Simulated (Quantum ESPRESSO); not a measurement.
# BIr: equation of state with r2SCAN

BIr:

```
Ir B
1.0
     3.04211    0.00000    0.00000
    -1.52105    2.63454    0.00000
     0.00000    0.00000    2.70297
Ir B
1 1
Cartesian
  1.5211 0.8782 0.0000
  0.0000 0.0000 1.3515
```

The cell comes from a database or a generator and needn't be the stable form of this composition.

```
Program             : Quantum ESPRESSO 7.5
Task                : equation of state
Functional          : r2SCAN
Potentials or basis : SG15 PBE 1.2
Cutoff              : 952 eV
Density cutoff      : 3810 eV
k mesh              : 8 × 8 × 8
Occupations         : fermi-dirac, width 0.05 eV
Spin                : no spin polarisation
Symmetry            : off
Mixing beta         : 0.5
Most SCF iterations : 120
SCF threshold       : 1e-08 Ry
```

* Equilibrium volume: 10.76 Å³/atom
* Bulk modulus at fixed shape and positions: 329 GPa
* Pressure derivative of the bulk modulus: 4.5

Energy against volume, from the lowest point:
```
volume (Å³/atom)  energy (meV/atom)
          10.182              34.46
          10.398              12.57
          10.615               1.46
          10.832               0.00
          11.048               7.19
          11.265              22.12
          11.481              43.98
```

All runs of the series together: 7.5 min on 2 threads of AMD EPYC 9R45 96-Core Processor (Zen 5), with other jobs on the host.

Caveat: the potentials were made for another functional, which shifts forces and pressure; the cell was scaled at fixed shape and fractional positions, which overstates the stiffness of a crystal with free parameters, most of all of layers and chains. Spin-orbit coupling is left out, which matters for the levels of Ir.
